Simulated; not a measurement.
# ZrBr3: what a guessed cell relaxes into, part 2 of 3

The task: take a trial cell of ZrBr3 to zero force and stress.

DFT PBE, scalar-relativistic, plane waves, PAW. Earlier steps stand in the parts before.

## (4) Relaxation on the finer mesh

Input file input.yaml:

```yaml
crystal:
  lattice:
    - [6.95081146, 0.0, 0.0]
    - [-3.47540573, 6.0195793, 0.0]
    - [0.0, 0.0, 6.22391748]
  atoms:
    - { symbol: Zr, position: [0.0, 0.0, 0.5] }
    - { symbol: Zr, position: [0.0, 0.0, 0.0] }
    - { symbol: Br, position: [0.68226874, 0.0, 0.75] }
    - { symbol: Br, position: [0.68226874, 0.68226874, 0.25] }
    - { symbol: Br, position: [0.31773126, 0.0, 0.25] }
    - { symbol: Br, position: [0.31773126, 0.31773126, 0.75] }
    - { symbol: Br, position: [0.0, 0.68226874, 0.75] }
    - { symbol: Br, position: [0.0, 0.31773126, 0.25] }
basis:
  ecutwfc: 420
kpoints:
  mp_grid: { grid: [6, 6, 6] }
hamiltonian:
  xc: pbe
scf:
  occupations: { method: gaussian, width: 0.1 }
output:
  forces: true
  stress: true
  eigenvalues: true
relax:
  adjacent_minimum: "off"
  f_tol: 0.01
  max_steps: 80
  cell: { stress_tol: 0.05 }
```

Command:

```sh
> dft run input.yaml --threads 1 --pin off --max-ram 2560MiB --backend cpu --events-out ev --progress --plain --runs-dir out
```

The program printed:

```text
Warning: RAYON_NUM_THREADS=1 ignored (pool sized by the plan → 1); use --threads N
Engine: dft, x86_64-unknown-linux-gnu
Pseudopotentials: kind: paw
Pseudopotential: Zr, paw, valence charge 12, recommended cutoff 420 eV (normal), Zr.paw
Pseudopotential: Br, paw, valence charge 7, recommended cutoff 420 eV (normal), Br.paw
Functional definition: PBE
  parameter kappa = 0.804
  parameter beta = 0.06672455060314922
  exchange = pbe_x(kappa = kappa, mu = beta*pi^2/3)
  correlation = pbe_c(beta = beta)
Crystal: 8 atoms, lattice volume = 260.415 Å³
Basis set: ecut = 420 eV, 5139 PW (Γ), exchange–correlation on 96×96×90 points (8 copies of the dense FFT grid, shifted against one another)
Bands: 41, of which v1, the nominal top of the filled ones, is band 33 counted from 1 (32 counted from 0)
Symmetry: 24 space group operations
Space group: P63/mcm (ITA 193), of the structure as read, at distance tolerance 6.4e-5 Å
k-points: 28 of 216
Non-local potential: Zr, projectors of the file, l = 0: 3, l = 1: 2, l = 2: 2, l = 3: 2
Non-local potential: Br, projectors of the file, l = 0: 2, l = 1: 2, l = 2: 2
PAW form: soft (Blöchl's): semilocal exchange-correlation on the pseudo side does not see the compensation charge
PAW one-centre angular grid: Zr, 590 points (default); XC on 64 Gauss nodes
PAW one-centre angular grid: Br, 110 points (default); XC on 64 Gauss nodes
Initial density: superposition of atomic densities (neutral atoms: chi_scale 0, normalization atom), corrected by the library's trained network
Initial wavefunctions: pseudopotential atomic-orbital guess
Functional: x = pbe(κ = 0.804, μ = 0.2195149727645171), c = pbe(β = 0.06672455060314922)
SCF iter   1: F=—  HF=-25078.018177 eV  |F-HF|=—  |Δ(HF+E_count)|=         —  Δρ=3.69e-3  dr2=2.87e-2  ethr=1.77e-3  ⟨swp⟩=8.6  Hψ=5302  notcnv=0
preconditioner: auto → LDOS  [metal: Δε(μ)=0.031 eV  Ē_g=5.786 eV  σ=0.100 eV  W_gap=0.17  n_scr=46 (ndim 8)  ℏωp=14.2 eV  f_vac=0.062  D(μ)=5.11/eV (n_scr^D=26)  β→1.0]
SCF iter   2: F=—  HF=-25078.020190 eV  |F-HF|=—  |Δ(HF+E_count)|=   2.01e-3  Δρ=1.51e-3  dr2=5.27e-3  ethr=4.34e-5  ⟨swp⟩=2.1  Hψ=2302  notcnv=0  defer=2
SCF iter   3: F=—  HF=-25078.019165 eV  |F-HF|=—  |Δ(HF+E_count)|=   1.02e-3  Δρ=3.10e-4  dr2=2.06e-4  ethr=7.99e-6  ⟨swp⟩=2.0  Hψ=2027  notcnv=0  defer=2
SCF iter   4: F=—  HF=-25078.019201 eV  |F-HF|=—  |Δ(HF+E_count)|=   3.58e-5  Δρ=5.76e-5  dr2=1.03e-5  ethr=3.12e-7  ⟨swp⟩=2.0  Hψ=1993  notcnv=0  defer=2
SCF iter   5: F=—  HF=-25078.019231 eV  |F-HF|=—  |Δ(HF+E_count)|=   3.05e-5  Δρ=1.88e-5  dr2=1.08e-6  ethr=1.57e-8  ⟨swp⟩=2.0  Hψ=1828  notcnv=0  defer=2
SCF iter   6: F=-25078.019232 eV  HF=-25078.019232 eV  |F-HF|=3.63e-8  |Δ(HF+E_count)|=   4.13e-7  Δρ=4.74e-6  dr2=5.62e-8  ethr=1.52e-10  ⟨swp⟩=6.6  Hψ=5402  notcnv=0
SCF 1 converged in 6 iterations: F = -25078.019232 eV  dr2 = 5.62e-8
relax step   1: F+E_penalty+E_count = -25078.01923159 eV  Δ(F+E_penalty+E_count) = +0.000e0 eV  max|allowed force component| = 1.986e-3 eV/Å  Δτ_max = 0.0000 Å  P = +0.730 GPa  Ω = 260.415 Å³  (6 SCF iters, dr2 threshold 1.00e-7 eV, accepted)
Crystal: 8 atoms, lattice volume = 280.834 Å³
Basis set: ecut = 420 eV, 5439 PW (Γ), exchange–correlation on 96×96×90 points (8 copies of the dense FFT grid, shifted against one another)
Initial density: handed on by an earlier stage of this run
Initial wavefunctions: those handed on with the density
iter 1 solved again at ethr=5.39e-4 eV; its pass at ethr=3.10e-3 eV (dr2=3.56e-1 eV) is discarded
SCF iter   1: F=—  HF=-25078.144992 eV  |F-HF|=—  |Δ(HF+E_count)|=         —  Δρ=5.03e-3  dr2=3.56e-1  ethr=5.39e-4  ⟨swp⟩=1.0  Hψ=5772  notcnv=0
preconditioner: auto → LDOS  [metal: Δε(μ)=0.024 eV  Ē_g=5.888 eV  σ=0.100 eV  W_gap=0.13  n_scr=46 (ndim 8)  ℏωp=13.7 eV  f_vac=0.134  D(μ)=5.87/eV (n_scr^D=26)  β→1.0]
SCF iter   2: F=—  HF=-25078.084425 eV  |F-HF|=—  |Δ(HF+E_count)|=   6.06e-2  Δρ=4.30e-3  dr2=6.03e-2  ethr=5.39e-4  ⟨swp⟩=2.1  Hψ=1908  notcnv=0
SCF iter   3: F=—  HF=-25078.068890 eV  |F-HF|=—  |Δ(HF+E_count)|=   1.55e-2  Δρ=1.59e-3  dr2=1.95e-2  ethr=9.13e-5  ⟨swp⟩=2.1  Hψ=2113  notcnv=0  defer=1
SCF iter   4: F=—  HF=-25078.066142 eV  |F-HF|=—  |Δ(HF+E_count)|=   2.75e-3  Δρ=6.51e-4  dr2=4.06e-3  ethr=2.96e-5  ⟨swp⟩=1.7  Hψ=1320  notcnv=0  defer=1
SCF iter   5: F=—  HF=-25078.065493 eV  |F-HF|=—  |Δ(HF+E_count)|=   6.49e-4  Δρ=1.46e-4  dr2=1.08e-4  ethr=6.15e-6  ⟨swp⟩=2.2  Hψ=1674  notcnv=0  defer=1
SCF iter   6: F=—  HF=-25078.065516 eV  |F-HF|=—  |Δ(HF+E_count)|=   2.24e-5  Δρ=3.02e-5  dr2=2.55e-6  ethr=1.63e-7  ⟨swp⟩=2.1  Hψ=1855  notcnv=0  defer=1
SCF iter   7: F=-25078.065517 eV  HF=-25078.065517 eV  |F-HF|=1.43e-8  |Δ(HF+E_count)|=   1.79e-6  Δρ=6.06e-6  dr2=1.02e-7  ethr=1.21e-9  ⟨swp⟩=8.7  Hψ=5643  notcnv=0
SCF 2 converged in 7 iterations: F = -25078.065517 eV  dr2 = 1.02e-7
relax step   2: F+E_penalty+E_count = -25078.06551748 eV  Δ(F+E_penalty+E_count) = -4.629e-2 eV  max|allowed force component| = 7.703e-2 eV/Å  Δτ_max = 0.0803 Å  P = +0.260 GPa  Ω = 280.834 Å³  energy of the carried Pulay correction = -1.626e-3 eV  (7 SCF iters, dr2 threshold 8.00e-7 eV, accepted)
Crystal: 8 atoms, lattice volume = 291.816 Å³
Basis set: ecut = 420 eV, 5697 PW (Γ), exchange–correlation on 96×96×90 points (8 copies of the dense FFT grid, shifted against one another)
iter 1 solved again at ethr=1.19e-4 eV; its pass at ethr=3.10e-3 eV (dr2=7.88e-2 eV) is discarded
SCF iter   1: F=—  HF=-25078.107464 eV  |F-HF|=—  |Δ(HF+E_count)|=         —  Δρ=2.41e-3  dr2=7.41e-2  ethr=1.19e-4  ⟨swp⟩=2.3  Hψ=6456  notcnv=0
preconditioner: auto → LDOS  [metal: Δε(μ)=0.010 eV  Ē_g=5.777 eV  σ=0.100 eV  W_gap=0.05  n_scr=46 (ndim 8)  ℏωp=13.4 eV  f_vac=0.165  D(μ)=6.07/eV (n_scr^D=26)  β→1.0]
SCF iter   2: F=—  HF=-25078.094713 eV  |F-HF|=—  |Δ(HF+E_count)|=   1.28e-2  Δρ=1.64e-3  dr2=9.69e-3  ethr=1.12e-4  ⟨swp⟩=2.0  Hψ=1682  notcnv=0
SCF iter   3: F=—  HF=-25078.092463 eV  |F-HF|=—  |Δ(HF+E_count)|=   2.25e-3  Δρ=7.38e-4  dr2=4.66e-3  ethr=1.47e-5  ⟨swp⟩=2.0  Hψ=1850  notcnv=0
SCF iter   4: F=—  HF=-25078.091861 eV  |F-HF|=—  |Δ(HF+E_count)|=   6.02e-4  Δρ=3.10e-4  dr2=1.01e-3  ethr=7.06e-6  ⟨swp⟩=2.1  Hψ=1693  notcnv=0
SCF iter   5: F=—  HF=-25078.091689 eV  |F-HF|=—  |Δ(HF+E_count)|=   1.71e-4  Δρ=7.41e-5  dr2=3.90e-5  ethr=1.53e-6  ⟨swp⟩=2.1  Hψ=1607  notcnv=0
SCF iter   6: F=—  HF=-25078.091705 eV  |F-HF|=—  |Δ(HF+E_count)|=   1.59e-5  Δρ=1.39e-5  dr2=6.57e-7  ethr=1.21e-9  ⟨swp⟩=6.7  Hψ=6187  notcnv=0
SCF iter   7: F=-25078.091706 eV  HF=-25078.091706 eV  |F-HF|=3.86e-9  |Δ(HF+E_count)|=   2.30e-7  Δρ=2.40e-6  dr2=1.67e-8  ethr=9.96e-10  ⟨swp⟩=2.0  Hψ=3960  notcnv=0
SCF 3 converged in 7 iterations: F = -25078.091706 eV  dr2 = 1.67e-8
relax step   3: F+E_penalty+E_count = -25078.09170558 eV  Δ(F+E_penalty+E_count) = -2.619e-2 eV  max|allowed force component| = 3.559e-2 eV/Å  Δτ_max = 0.0308 Å  P = -0.054 GPa  Ω = 291.816 Å³  energy of the carried Pulay correction = -2.468e-3 eV  (7 SCF iters, dr2 threshold 8.00e-7 eV, accepted)
[... 12 lines left out ...]
relax step   4: F+E_penalty+E_count = -25078.09781060 eV  Δ(F+E_penalty+E_count) = -6.105e-3 eV  max|allowed force component| = 2.358e-2 eV/Å  Δτ_max = 0.0402 Å  P = +0.143 GPa  Ω = 301.635 Å³  energy of the carried Pulay correction = -3.189e-3 eV  (7 SCF iters, dr2 threshold 1.04e-7 eV, accepted)
[... 12 lines left out ...]
relax step   5: F+E_penalty+E_count = -25078.09862796 eV  Δ(F+E_penalty+E_count) = -8.174e-4 eV  max|allowed force component| = 4.886e-3 eV/Å  Δτ_max = 0.0143 Å  P = +0.036 GPa  Ω = 306.543 Å³  energy of the carried Pulay correction = -3.538e-3 eV  (7 SCF iters, dr2 threshold 7.20e-8 eV, accepted)
[... 13 lines left out ...]
relax step   6: F+E_penalty+E_count = -25078.09859862 eV  Δ(F+E_penalty+E_count) = +2.934e-5 eV  max|allowed force component| = 4.340e-4 eV/Å  Δτ_max = 0.0052 Å  P = +0.002 GPa  Ω = 308.303 Å³  energy of the carried Pulay correction = -3.662e-3 eV  (8 SCF iters, accepted)
Basis set: ecut = 420 eV, 6081 PW (Γ), exchange–correlation on 108×108×90 points (8 copies of the dense FFT grid, shifted against one another)
Initial wavefunctions: pseudopotential atomic-orbital guess (no wavefunctions were taken with the density)
iter 1 solved again at ethr=6.38e-7 eV; its pass at ethr=3.10e-3 eV (dr2=4.21e-4 eV) is discarded
SCF iter   1: F=—  HF=-25078.103577 eV  |F-HF|=—  |Δ(HF+E_count)|=         —  Δρ=1.33e-4  dr2=6.60e-6  ethr=6.38e-7  ⟨swp⟩=3.3  Hψ=8770  notcnv=0
preconditioner: auto → LDOS  [metal: Δε(μ)=0.021 eV  Ē_g=8.558 eV  σ=0.100 eV  W_gap=0.12  n_scr=46 (ndim 8)  ℏωp=15.0 eV  f_vac=0.214  D(μ)=6.34/eV (n_scr^D=32)  β→1.0]
SCF iter   2: F=—  HF=-25078.103690 eV  |F-HF|=—  |Δ(HF+E_count)|=   1.13e-4  Δρ=1.30e-5  dr2=3.17e-7  ethr=1.00e-8  ⟨swp⟩=2.0  Hψ=2078  notcnv=0
SCF iter   3: F=—  HF=-25078.103599 eV  |F-HF|=—  |Δ(HF+E_count)|=   9.15e-5  Δρ=3.89e-6  dr2=4.82e-8  ethr=4.80e-10  ⟨swp⟩=2.0  Hψ=2086  notcnv=0
SCF iter   4: F=—  HF=-25078.103599 eV  |F-HF|=—  |Δ(HF+E_count)|=   8.11e-9  Δρ=7.75e-7  dr2=1.36e-9  ethr=7.30e-11  ⟨swp⟩=2.1  Hψ=1704  notcnv=0
SCF iter   5: F=—  HF=-25078.103599 eV  |F-HF|=—  |Δ(HF+E_count)|=  9.82e-11  Δρ=2.04e-7  dr2=2.63e-10  ethr=2.06e-12  ⟨swp⟩=2.0  Hψ=2102  notcnv=0
SCF iter   6: F=-25078.103599 eV  HF=-25078.103599 eV  |F-HF|=4.37e-11  |Δ(HF+E_count)|=  3.64e-12  Δρ=9.51e-8  dr2=5.01e-11  ethr=1.00e-12  ⟨swp⟩=6.1  Hψ=4262  notcnv=0
SCF 7 converged in 6 iterations: F = -25078.103599 eV  dr2 = 5.01e-11
relax step   7: F+E_penalty+E_count = -25078.10359867 eV  Δ(F+E_penalty+E_count) = -5.000e-3 eV  max|allowed force component| = 3.850e-4 eV/Å  Δτ_max = 0.0000 Å  P = +0.017 GPa  Ω = 308.303 Å³  stress off target by 2.38e-2 GPa  SCF on the basis re-selected at this cell (its energy is not comparable with the rows above)  (6 SCF iters)
basis re-selected at this cell: Δ(F+E_penalty+E_count) = -5.000e-3 eV, ΔP = +0.015 GPa vs the last step (what re-selecting the basis moved, of the pressure what is left beyond the Pulay correction that the steps carried, after the strain that the cell walked since its last selection, with what the two solves' SCF thresholds leave and, on support functions, any second-order correction that the steps lacked; it is no measure of the basis error at this ecutwfc). The dense FFT grid was sized anew with the basis: this SCF ran on 54×54×45 points, the steps before it on 48×48×45, so part of this shift can come from that change (see relax.cell in the input reference). This SCF's stress stands 2.38e-2 GPa from its target on what of the cell is left free (relax.cell.stress_tol is 5.00e-2 GPa) and its largest allowed force component is 3.85e-4 eV/Å (relax.f_tol is 1.00e-2 eV/Å): within both
SCF converged after 6 iterations
Free energy (F): -25078.103599 eV
Harris-Foulkes:  -25078.103599 eV  (|F-HF|=4.37e-11)
Internal energy: -25078.071881 eV  (E = F + TS)
E sigma→0 (E₀):  -25078.087740 eV
Entropy (-TS):   -0.031717 eV (-3.965 meV/atom)
Fermi energy:    4.330882 eV
--- Per-component energies (eV) ---
  E_band       = -633.504071
  E_kinetic    = 1463.132134
  E_local      = -5105.590910  (includes V_loc(G=0)·N_el)
  E_nonlocal   = 580.465937
  E_hartree    = 1829.567749
  E_xc         = -1908.529838
  E_vxc        = -1000.798740  (∫ρ·V_xc dr)
  E_paw        = -19387.754206  (= ΣΔE_a)
  E_vpaw       = -229.847670  (= ΣTr[D̂ρ^β])
  E_aug_tail   = 0.000048  (compensation charges beyond the density's cutoff)
  E_ewald      = -2549.362796
  E_smearing   = -0.031717  (= −TS)
  E_closure    = -0.000000  (closes the sum)
  Σ components = -25078.103599   (vs F -25078.103599, Δ=0.00e0)
--- Forces (eV/Å), atoms counted from 1 ---
  atom   1  Zr     0.00000000     0.00000000     0.00000000
  atom   2  Zr     0.00000000     0.00000000     0.00000000
  atom   3  Br     0.00038501    -0.00000000     0.00000000
  atom   4  Br     0.00019250     0.00033343     0.00000000
  atom   5  Br    -0.00038501     0.00000000     0.00000000
  atom   6  Br    -0.00019250    -0.00033343     0.00000000
  atom   7  Br    -0.00019250     0.00033343     0.00000000
  atom   8  Br     0.00019250    -0.00033343     0.00000000
  max |Σ_I F_I| component: 7.59e-19 eV/Å
--- Stress (GPa, compression-positive) ---
        0.023819      -0.000000       0.000000
       -0.000000       0.023819       0.000000
        0.000000       0.000000       0.003379
  P = ⅓ Tr σ = 0.0170 GPa (0.170 kbar)
--- Band table (eV; the first three rows and the last of 28) ---
  k-point 0: bands = ["-46.5232", "-46.4615", "-24.6933", "-24.6933", "-24.6831", "-24.5901", "-24.5901", "-24.0138", "-12.4425", "-12.0537", "-12.0537", "-11.9409", "-11.9409", "-11.8491", "-2.1333", "-1.7973", "-1.4942", "-1.4942", "-0.5721", "-0.5721", "-0.4808", "-0.3739", "-0.3739", "-0.2894", "-0.2894", "-0.2825", "-0.2825", "0.0336", "0.6543", "0.6543", "0.8931", "0.9331", "2.5450", "4.5525", "4.5525", "4.9893", "4.9893", "6.0966", "6.0966", "6.4095", "6.7153"]
  k-point 1: bands = ["-46.5191", "-46.4657", "-24.6865", "-24.6865", "-24.6405", "-24.5972", "-24.5972", "-24.0611", "-12.4038", "-12.0456", "-12.0456", "-11.9478", "-11.9478", "-11.8905", "-2.0309", "-1.6858", "-1.4245", "-1.4245", "-0.7021", "-0.7021", "-0.6480", "-0.6480", "-0.5641", "-0.3178", "-0.3178", "0.0579", "0.0579", "0.0828", "0.6443", "0.7096", "0.7096", "0.8249", "2.8037", "4.5552", "4.5552", "4.8948", "4.8948", "6.2296", "6.2296", "6.3695", "6.6931"]
  k-point 2: bands = ["-46.5079", "-46.4770", "-24.6678", "-24.6678", "-24.6162", "-24.6162", "-24.5227", "-24.1884", "-12.2978", "-12.0237", "-12.0237", "-12.0020", "-11.9673", "-11.9673", "-1.7614", "-1.4274", "-1.2376", "-1.2376", "-0.8971", "-0.8971", "-0.8260", "-0.8260", "-0.7298", "-0.5182", "-0.5182", "0.0484", "0.2222", "0.4387", "0.4387", "0.6480", "0.7873", "0.7873", "3.4289", "4.5608", "4.5608", "4.7114", "4.7114", "5.3945", "6.5417", "6.5417", "6.8403"]
  k-point 27: bands = ["-46.4925", "-46.4925", "-24.6421", "-24.6421", "-24.6421", "-24.6421", "-24.3579", "-24.3579", "-12.1200", "-12.1200", "-12.0108", "-12.0108", "-12.0108", "-12.0108", "-1.5414", "-1.5414", "-1.1302", "-1.1302", "-1.1302", "-1.1302", "-0.7409", "-0.7409", "-0.7409", "-0.7409", "-0.3207", "-0.3207", "0.6342", "0.6342", "0.6342", "0.6342", "0.6979", "0.6979", "4.4334", "4.4334", "4.5565", "4.5565", "4.5565", "4.5565", "6.4037", "6.4037", "6.4037"]
--- Relaxed structure (6 steps of the walk, 6 accepted, 1 SCFs on fresh bases) ---
  F+E_penalty+E_count = -25078.10359867 eV   max|allowed force component| = 3.850e-4 eV/Å   (the final SCF, on the basis selected at the relaxed cell)
  cell:  # Å, volume = 308.3033 Å³
    - [7.540809035599073, -2.7950713964546073e-34, 0.0]
    - [-3.7704045177995367, 6.5305321899160305, 0.0]
    - [0.0, 0.0, 6.260538244233192]
  atoms:
    - { symbol: Zr, position: [6.590042738332922e-19, 7.564729854055561e-19, 0.49999999999999994] }
    - { symbol: Zr, position: [6.590042738332922e-19, 7.564729854055561e-19, 7.252503462108214e-36] }
    - { symbol: Br, position: [0.7068408163574731, 7.564729854055561e-19, 0.7499999999999999] }
    - { symbol: Br, position: [0.7068408163574731, 0.706840816357473, 0.24999999999999997] }
    - { symbol: Br, position: [0.29315918364252685, 7.56472985405556e-19, 0.24999999999999997] }
    - { symbol: Br, position: [0.2931591836425269, 0.2931591836425269, 0.7499999999999999] }
    - { symbol: Br, position: [-5.551115123125783e-17, 0.706840816357473, 0.7499999999999999] }
    - { symbol: Br, position: [2.7755575615628914e-17, 0.2931591836425269, 0.24999999999999997] }
```

Run time: 5.6 min. Hardware: 1 thread of Intel Xeon at 2.50GHz (Skylake/Cascade Lake), shared host; peak memory 0.68 GiB.

The steps of the relaxation:

```csv
step,energy from step 1 (eV/cell),largest force component (eV/Å),pressure (GPa),volume (Å³)
1,0.0000,0.0020,0.73,260.41
2,-0.0463,0.0770,0.26,280.83
3,-0.0725,0.0356,-0.05,291.82
4,-0.0786,0.0236,0.14,301.63
5,-0.0794,0.0049,0.04,306.54
6,-0.0794,0.0004,0.00,308.30
7,-0.0844,0.0004,0.02,308.30
```

Step 1 is the start. Step 7 repeats the geometry before it on a plane-wave basis chosen anew for that cell, so its energy need not be comparable with the rows above.

|  | before | after | change |
| --- | --- | --- | --- |
| a (Å) | 6.951 | 7.541 | +8.5 % |
| b (Å) | 6.951 | 7.541 | +8.5 % |
| c (Å) | 6.224 | 6.261 | +0.6 % |
| volume (Å³/atom) | 32.55 | 38.54 | +18.4 % |
| shortest distance (Å) | 2.702 | 2.709 | +0.3 % |
| space group (0.01 Å) | P6_3/mcm | P6_3/mcm | same |

The end holds layers, chains or molecules that no bond joins, and this functional has no dispersion term, so the space between them comes out too large.

The run keeps the 24 symmetry operations of the start, so it could not have lowered the symmetry.

## (5) A run with other settings

Input file input.yaml:

```yaml
crystal:
  lattice:
    - [7.5408090356, 0.0, 0.0]
    - [-3.7704045178, 6.5305321899, 0.0]
    - [0.0, 0.0, 6.2605382442]
  atoms:
    - { symbol: Zr, position: [0.0, 0.0, 0.5] }
    - { symbol: Zr, position: [0.0, 0.0, 0.0] }
    - { symbol: Br, position: [0.7068408164, 0.0, 0.75] }
    - { symbol: Br, position: [0.7068408164, 0.7068408164, 0.25] }
    - { symbol: Br, position: [0.2931591836, 0.0, 0.25] }
    - { symbol: Br, position: [0.2931591836, 0.2931591836, 0.75] }
    - { symbol: Br, position: [0.0, 0.7068408164, 0.75] }
    - { symbol: Br, position: [0.0, 0.2931591836, 0.25] }
basis:
  ecutwfc: 420
kpoints:
  mp_grid: { grid: [6, 6, 6] }
hamiltonian:
  xc: pbe
  hubbard: { sites: [{ species: Zr, l: d, u_eff: -5.0 }] }
scf:
  occupations: { method: gaussian, width: 0.1 }
  max_iter: 50
output:
  forces: true
  eigenvalues: true
  stress: true
```

Command:

```sh
> dft run input.yaml --threads 1 --pin off --max-ram 2560MiB --backend cpu --events-out ev --progress --plain --runs-dir out
```

The program printed, cut to the lines that bear on the results:

```text
Warning: RAYON_NUM_THREADS=1 ignored (pool sized by the plan → 1); use --threads N
Zr: projections on atomic orbitals take those of the free atom [Ar 3d10] 4s2 4p6 4d2 5s2, of charge +0.00 (hamiltonian.pseudopotentials.projection_atoms); the dataset's partial waves leave at most 4.4e-6 of an orbital's norm unspanned inside its sphere
[...]
  atom   5  Br    -0.27105289    -0.00000000    -0.00000000
  atom   6  Br    -0.13552645    -0.23473869    -0.00000000
  atom   7  Br    -0.13552645     0.23473869     0.00000000
  atom   8  Br     0.13552645    -0.23473869    -0.00000000
[...]
--- Stress (GPa, compression-positive) ---
       -0.950744       0.000000      -0.000000
        0.000000      -0.950744      -0.000000
        0.000000      -0.000000      -1.741431
  P = ⅓ Tr σ = -1.2143 GPa (-12.143 kbar)
--- Band table (eV; the first three rows and the last of 28) ---
[...]
Occupation matrices written to <dir>
```

It took 93 s on 1 thread of Intel Xeon at 2.50GHz (Skylake/Cascade Lake), shared host; peak memory 0.85 GiB.

## (6) Checking the result

The run converged and reported no error. That alone doesn't make the input a sound one.

In the input, hamiltonian.hubbard.sites is [{species: Zr, l: d, u_eff: -5.0}]. The U is negative: it rewards fractional occupations of the shell, where a positive U penalises them, and shifts its filled levels up and its empty ones down.

To undo it: delete hamiltonian.hubbard.sites.

```tsv
run	ending	energy change	pressure (GPa)	gap (eV)	force (eV/Å)	cycles	time
step 4	converged	0	0.0	0.00	0.00	-	5.6 min
altered	converged	-1.22 eV/atom (Hubbard term changed: no physical gain or loss)	-1.2	0.00	0.27	15	93 s
```

Changing the Hubbard U moves the energy by -1.22 eV/atom, and the pressure goes from 0.0 to -1.2 GPa and the largest force goes from 0.00 to 0.27 eV/Å. The U term adds an energy of its own, so the shift says nothing about which run is better.

(Continued in part 3 of 3.)
